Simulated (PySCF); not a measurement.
# SiHBrF2 (SMILES F[SiH](F)Br): PBE0/pc-0

Aim: the vertical ionisation energy of SiHBrF2 at PBE0/pc-0, from 2 runs. Input form: a Python script.

The results are computed with PySCF 2.14.0.

**1. The system as given**

SiHBrF2 has 5 atoms, charge 0, and is taken as a singlet. SMILES: `F[SiH](F)Br`. Geometry: relaxed at PBE0-D4/def2-TZVP.

Bond lengths: F1–Si2 1.578 Å, Si2–F3 1.578 Å, Si2–Br4 2.183 Å, Si2–H5 1.466 Å. Angles: F1–Si2–F3 107.6°, F1–Si2–Br4 109.1°, F3–Si2–Br4 109.1°, F1–Si2–H5 109.7°, F3–Si2–H5 109.7°, Br4–Si2–H5 111.6°.

**2. A single-point energy at PBE0/pc-0**

run.py

```python
# F[SiH](F)Br
from pyscf import gto, dft

mol = gto.M(
    atom='''
F   -0.224900  -0.396300   1.531900
Si   0.124200   0.002500   0.045800
F    0.210200   1.576700  -0.017200
Br  -1.476800  -0.678900  -1.271900
H    1.417200  -0.577700  -0.330000
''',
    verbose=4,
    basis='pc-0',
    spin=0,
    charge=0,
    max_memory=1860,
)

calc0 = dft.RKS(mol)
calc0.xc = 'pbe0'
calc0.conv_tol = 1e-10
calc0.grids.level = 4
calc0.kernel()
if not calc0.converged:
    calc0 = calc0.newton().run(calc0.mo_coeff, calc0.mo_occ)

etot = calc0.e_tot
print(f'total energy: {etot:.8f} hartree')
```

The run is started by

```console
$ OMP_NUM_THREADS=1 python run.py
```

The program printed:

```text
PySCF version 2.14.0

[INPUT] num. atoms = 5
[INPUT] num. electrons = 68
[INPUT] charge = 0
[INPUT] spin (= nelec alpha-beta = 2S) = 0
[INPUT] symmetry False subgroup None
[INPUT] Mole.unit = angstrom
[INPUT] Symbol           X                Y                Z      unit          X                Y                Z       unit  Magmom
[INPUT]  1 F     -0.224900000000  -0.396300000000   1.531900000000 AA   -0.424999405415  -0.748898463165   2.894871450221 Bohr   0.0
[INPUT]  2 Si     0.124200000000   0.002500000000   0.045800000000 AA    0.234703984671   0.004724315311   0.086549456505 Bohr   0.0
[INPUT]  3 F      0.210200000000   1.576700000000  -0.017200000000 AA    0.397220431384   2.979531180602  -0.032503289343 Bohr   0.0
[INPUT]  4 Br    -1.476800000000  -0.678900000000  -1.271900000000 AA   -2.790747540758  -1.282935065967  -2.403542657834 Bohr   0.0
[INPUT]  5 H      1.417200000000  -0.577700000000  -0.330000000000 AA    2.678119863734  -1.091694782161  -0.623609621106 Bohr   0.0

nuclear repulsion = 343.233459941978
number of shells = 10
number of NR pGTOs = 106
number of NR cGTOs = 55
basis = pc-0
ecp = {}

******** <class 'pyscf.dft.rks.RKS'> ********
method = RKS
initial guess = minao
damping factor = 0
level_shift factor = 0
DIIS = <class 'pyscf.scf.diis.CDIIS'>
diis_start_cycle = 1
diis_space = 8
diis_damp = 0
SCF conv_tol = 1e-10
SCF conv_tol_grad = None
SCF max_cycles = 50
direct_scf = True
direct_scf_tol = 1e-13
XC library pyscf.dft.libxc version 7.0.0
    S. Lehtola, C. Steigemann, M. J.T. Oliveira, and M. A.L. Marques.,  SoftwareX 7, 1–5 (2018)
XC functionals = pbe0
radial grids:
    Treutler-Ahlrichs [JCP 102, 346 (1995); DOI:10.1063/1.469408] (M4) radial grids

becke partition: Becke, JCP 88, 2547 (1988); DOI:10.1063/1.454033
pruning grids: <function nwchem_prune>
grids dens level: 4
symmetrized grids: False
atomic radii adjust function: <function treutler_atomic_radii_adjust>
small_rho_cutoff = 0
Set gradient conv threshold to 1e-05
Initial guess from minao.
tot grids = 132488
init E= -3054.97475166645
  HOMO = -0.349375397598291  LUMO = -0.00188012653157288  gap/eV = 9.45583
cycle= 1 E= -3060.61278708456  delta_E= -5.64  |g|= 1.16  |ddm|= 2.09e+03
  HOMO = -0.278039214978538  LUMO = 0.00814590418769368  gap/eV = 7.78749
cycle= 2 E= -3060.59714083237  delta_E= 0.0156  |g|= 0.864  |ddm|= 1.61
  HOMO = -0.282459215261457  LUMO = 0.0363986075748666  gap/eV = 8.67656
cycle= 3 E= -3060.71012379098  delta_E= -0.113  |g|= 0.263  |ddm|= 0.882
  HOMO = -0.294145853847119  LUMO = 0.0388797279562147  gap/eV = 9.06209
cycle= 4 E= -3060.72040005908  delta_E= -0.0103  |g|= 0.0314  |ddm|= 0.221
  HOMO = -0.288514440420524  LUMO = 0.035639458978779  gap/eV = 8.82068
cycle= 5 E= -3060.72076291863  delta_E= -0.000363  |g|= 0.0033  |ddm|= 0.0748
  HOMO = -0.289360215433621  LUMO = 0.0356248173941258  gap/eV = 8.84329
cycle= 6 E= -3060.72076618426  delta_E= -3.27e-06  |g|= 0.000365  |ddm|= 0.00723
  HOMO = -0.2892252330489  LUMO = 0.035689533918438  gap/eV = 8.84138
cycle= 7 E= -3060.72076621793  delta_E= -3.37e-08  |g|= 5.29e-05  |ddm|= 0.000767
  HOMO = -0.289237753452128  LUMO = 0.0356939453503926  gap/eV = 8.84184
cycle= 8 E= -3060.72076621913  delta_E= -1.2e-09  |g|= 6.23e-06  |ddm|= 0.000138
  HOMO = -0.289237190250845  LUMO = 0.0356934085636855  gap/eV = 8.84181
cycle= 9 E= -3060.72076621915  delta_E= -1.59e-11  |g|= 1.61e-06  |ddm|= 1.45e-05
  HOMO = -0.289237397593647  LUMO = 0.0356933235680432  gap/eV = 8.84182
Extra cycle  E= -3060.72076621915  delta_E= -1.82e-12  |g|= 1.85e-06  |ddm|= 2.97e-06
converged SCF energy = -3060.72076621915
total energy: -3060.72076622 hartree
```

Wall time 5.7 s (1 thread of Arm Neoverse V2, shared host); peak memory 0.32 GiB.

**3. The doublet cation at the same level**

input.xyz

```xyz
5
BrF2HSi
F     -0.224900    -0.396300     1.531900
Si     0.124200     0.002500     0.045800
F      0.210200     1.576700    -0.017200
Br    -1.476800    -0.678900    -1.271900
H      1.417200    -0.577700    -0.330000
```

run.py

```python
from pyscf import gto, dft

mol = gto.M(
    atom='input.xyz',
    charge=1,
    spin=1,
    verbose=3,
    max_memory=1860,
    basis='pc-0',
)

calc0 = dft.UKS(mol)
calc0.xc = 'pbe0'
calc0.conv_tol = 1e-10
calc0.grids.level = 4
calc0.kernel()
if not calc0.converged:
    calc0 = calc0.newton().run(calc0.mo_coeff, calc0.mo_occ)

energy = calc0.e_tot
print('E = %.10f Eh' % energy)
```

The run is started by

```console
$ OMP_NUM_THREADS=1 python run.py
```

The program printed:

```text
WARN: HOMO -0.349375397598307 >= LUMO -0.349375397598416

WARN: HOMO -0.510354772912106 >= LUMO -0.509829538239049

converged SCF energy = -3060.31632283244  <S^2> = 0.75096393  2S+1 = 2.0009637
E = -3060.3163228324 Eh
```

It took 14 s on 1 thread of Arm Neoverse V2, shared host; peak memory 0.33 GiB.

**4. What came out**

At PBE0/pc-0:

```
                                          quantity           value
                     singlet SiHBrF2: total energy  -3060.72077 Eh
                    singlet SiHBrF2: dipole moment          1.96 D
                      singlet SiHBrF2: HOMO energy        -7.87 eV
                      singlet SiHBrF2: LUMO energy         0.97 eV
                    singlet SiHBrF2: HOMO–LUMO gap         8.84 eV
                      doublet cation: total energy  -3060.31632 Eh
doublet cation: HOMO energy (highest over α and β)       -16.54 eV
 doublet cation: LUMO energy (lowest over α and β)       -14.03 eV
                              doublet cation: ⟨S²⟩           0.751
vertical ionisation energy (to the doublet cation)       11.005 eV
```

What this shows: The vertical ionisation energy comes to 11.01 eV (254 kcal/mol). −ε(HOMO) before ionisation, 7.87 eV, is 3.13 eV below this ionisation energy.
